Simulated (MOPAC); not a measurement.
# C10H12 (1,2,3,4-tetrahydronaphthalene): PM6-D3

Aim: the adiabatic ionisation energy of C10H12 (1,2,3,4-tetrahydronaphthalene) at PM6-D3, from 2 runs. 

The results are computed with MOPAC 23.2.5.

14 further runs of the same task are left out: 14 set aside as unsound or not needed.

**Measured values to compare with.**

From CRC Handbook of Chemistry and Physics, for the gas at 298.15 K: heat of formation 6.2 kcal/mol.

How close the calculation comes is told below.

## Step 1: The molecule

C10H12 has 22 atoms, charge 0, and is taken as a singlet. SMILES: `c1ccc2c(c1)CCCC2`. All atoms were displaced at random from a relaxed shape. The run starts from this shape.

Some bond lengths: C1–C2 1.380 Å, C2–C3 1.375 Å, C3–C4 1.394 Å, C4–C5 1.404 Å, C1–C6 1.388 Å, C5–C6 1.394 Å, C5–C7 1.506 Å, C7–C8 1.494 Å, C8–C9 1.524 Å, C4–C10 1.520 Å, C9–C10 1.510 Å, C1–H11 1.106 Å, C2–H12 1.079 Å, C3–H13 1.077 Å, C6–H14 1.066 Å, C7–H15 1.115 Å. Some angles: C1–C2–C3 119.5°, C2–C1–C6 120.1°, C2–C3–C4 121.4°, C3–C4–C5 119.4°, C3–C4–C10 119.3°, C5–C4–C10 121.3°, C4–C5–C6 118.6°, C4–C5–C7 121.0°, C6–C5–C7 120.4°, C1–C6–C5 121.0°.

## Step 2: A structure relaxation at PM6-D3

The input, input.mop:

```
PM6-D3 DISP GNORM=0.02 CYCLES=300 EF GRADIENTS BONDS AUX(PRECISION=9) THREADS=1
1,2,3,4-tetrahydronaphthalene, PM6-D3
c1ccc2c(c1)CCCC2
C     -1.211604 +1     0.185149 +1    -2.594371 +1
C     -0.751609 +1    -1.114879 +1    -2.532167 +1
C     -0.119120 +1    -1.556552 +1    -1.394223 +1
C      0.088965 +1    -0.712055 +1    -0.305447 +1
C     -0.362618 +1     0.616284 +1    -0.368247 +1
C     -1.015137 +1     1.044814 +1    -1.522908 +1
C     -0.181309 +1     1.552088 +1     0.797921 +1
C      0.863214 +1     1.080357 +1     1.756150 +1
C      0.650090 +1    -0.379052 +1     2.138135 +1
C      0.838769 +1    -1.234680 +1     0.908921 +1
H     -1.736749 +1     0.547458 +1    -3.498066 +1
H     -0.906599 +1    -1.788355 +1    -3.360896 +1
H      0.241544 +1    -2.570336 +1    -1.348057 +1
H     -1.372325 +1     2.048610 +1    -1.561802 +1
H     -1.164470 +1     1.616352 +1     1.319439 +1
H      0.053365 +1     2.557607 +1     0.406050 +1
H      1.859003 +1     1.175278 +1     1.329435 +1
H      0.857444 +1     1.703043 +1     2.667157 +1
H     -0.389539 +1    -0.485658 +1     2.494079 +1
H      1.314902 +1    -0.695980 +1     2.910807 +1
H      1.902703 +1    -1.281262 +1     0.658187 +1
H      0.534023 +1    -2.280206 +1     1.103974 +1
```

The run is started by

```sh
$ mopac input.mop
```

input.out, shortened:

```text
MOPAC v23.2.5
PM6-D3 CALCULATION RESULTS
[...]
 *  GNORM      - EXIT WHEN GRADIENT NORM DROPS BELOW 0.020
[...]
           Empirical Formula: C10 H12  =    22 atoms
      MOLECULAR POINT GROUP   :   C2
[...]
 CYCLE:     1 TIME:   0.023 TIME LEFT:  2.00D  GRAD.:    85.296 HEAT:  2.436240
[...]
 CYCLE:    58 TIME:   0.008 TIME LEFT:  2.00D  GRAD.:     0.016 HEAT: -1.209002
[...]
     SCF FIELD WAS ACHIEVED
[...]
                              SUM =         -1.20900 KCAL/MOL = FINAL HEAT OF FORMATION
          TOTAL ENERGY            =      -1388.01247 EV
          ELECTRONIC ENERGY       =      -7770.38904 EV
          CORE-CORE REPULSION     =       6382.37657 EV
          COSMO AREA              =        175.48 SQUARE ANGSTROMS
          COSMO VOLUME            =        178.77 CUBIC ANGSTROMS
          GRADIENT NORM           =          0.01576          =       0.00336 PER ATOM
          IONIZATION POTENTIAL    =          8.971763 EV
          HOMO LUMO ENERGIES (EV) =         -8.972  0.542
          NO. OF FILLED LEVELS    =         26
          MOLECULAR WEIGHT        =        132.2048         POINT GROUP:  C2
[...]
                             CARTESIAN COORDINATES
   1    C       -1.220366123     0.197301398    -2.607912061
   2    C       -0.767981067    -1.124150367    -2.543214639
   3    C       -0.112356837    -1.579833202    -1.398161149
   4    C        0.097613936    -0.723533038    -0.305497290
   5    C       -0.358614589     0.607248539    -0.370404448
   6    C       -1.016775389     1.056147263    -1.526426330
   7    C       -0.191691115     1.560887227     0.781794070
   8    C        0.863523835     1.098379713     1.794606088
   9    C        0.655864095    -0.379558955     2.142234241
  10    C        0.838398316    -1.251389422     0.893397216
  11    H       -1.730485594     0.556067694    -3.498951943
  12    H       -0.925909796    -1.796442155    -3.383413104
  13    H        0.238811459    -2.608932028    -1.353799912
[...]
              NET ATOMIC CHARGES AND DIPOLE CONTRIBUTIONS
  ATOM NO.   TYPE          CHARGE      No. of ELECS.   s-Pop       p-Pop
    1          C          -0.146153        4.1462     1.10298     3.04318
    2          C          -0.146150        4.1462     1.10297     3.04318
    3          C          -0.192012        4.1920     1.10774     3.08427
    4          C           0.025327        3.9747     1.09444     2.88023
    5          C           0.025291        3.9747     1.09444     2.88027
    6          C          -0.192000        4.1920     1.10773     3.08428
    7          C          -0.280724        4.2807     1.08500     3.19573
    8          C          -0.245338        4.2453     1.08506     3.16027
    9          C          -0.245339        4.2453     1.08505     3.16028
   10          C          -0.280744        4.2807     1.08498     3.19577
   11          H           0.141951        0.8580     0.85805
   12          H           0.141948        0.8581     0.85805
[...]
 DIPOLE           X         Y         Z       TOTAL
 POINT-CHG.     0.366     0.172     0.948     1.031
 HYBRID        -0.010    -0.005    -0.025     0.028
 SUM            0.356     0.167     0.923     1.003
[...]
 * JOB ENDED NORMALLY *
[...]
```

Run time: 0.63 s. Hardware: 1 thread of AMD EPYC 7R43 (Zen 3), shared host.

Steps, from the record of the run:

| step | energy from the first frame kept (eV) | largest force (eV/Å) |
| --- | --- | --- |
| 0 | 0.0000 | 1.3798 |
| 3 | -0.1334 | 0.7491 |
| 6 | -0.1363 | 1.0690 |
| 9 | -0.1529 | 0.3482 |
| 12 | -0.1549 | 0.0607 |
| 15 | -0.1554 | 0.0751 |
| 18 | -0.1559 | 0.1006 |
| 21 | -0.1568 | 0.0574 |
| 24 | -0.1575 | 0.0659 |
| 27 | -0.1578 | 0.0181 |
| 30 | -0.1580 | 0.0168 |
| 33 | -0.1580 | 0.0049 |
| 36 | -0.1580 | 0.0039 |
| 39 | -0.1580 | 0.0020 |
| 42 | -0.1581 | 0.0017 |
| 45 | -0.1581 | 0.0031 |
| 48 | -0.1581 | 0.0027 |
| 51 | -0.1581 | 0.0017 |
| 54 | -0.1581 | 0.0006 |
| 57 | -0.1581 | 0.0003 |

After the run. Some bond lengths: C1–C2 1.398 Å, C2–C3 1.396 Å, C3–C4 1.404 Å, C4–C5 1.408 Å, C1–C6 1.396 Å, C5–C6 1.404 Å, C5–C7 1.505 Å, C7–C8 1.534 Å, C8–C9 1.532 Å, C4–C10 1.505 Å, C9–C10 1.534 Å, C1–H11 1.088 Å, C2–H12 1.088 Å, C3–H13 1.088 Å, C6–H14 1.088 Å, C7–H15 1.111 Å. Some angles: C1–C2–C3 119.9°, C2–C1–C6 119.9°, C2–C3–C4 120.6°, C3–C4–C5 119.5°, C3–C4–C10 118.7°, C5–C4–C10 121.8°, C4–C5–C6 119.5°, C4–C5–C7 121.8°, C6–C5–C7 118.7°, C1–C6–C5 120.6°.

(Continued in part 2 of 2.)
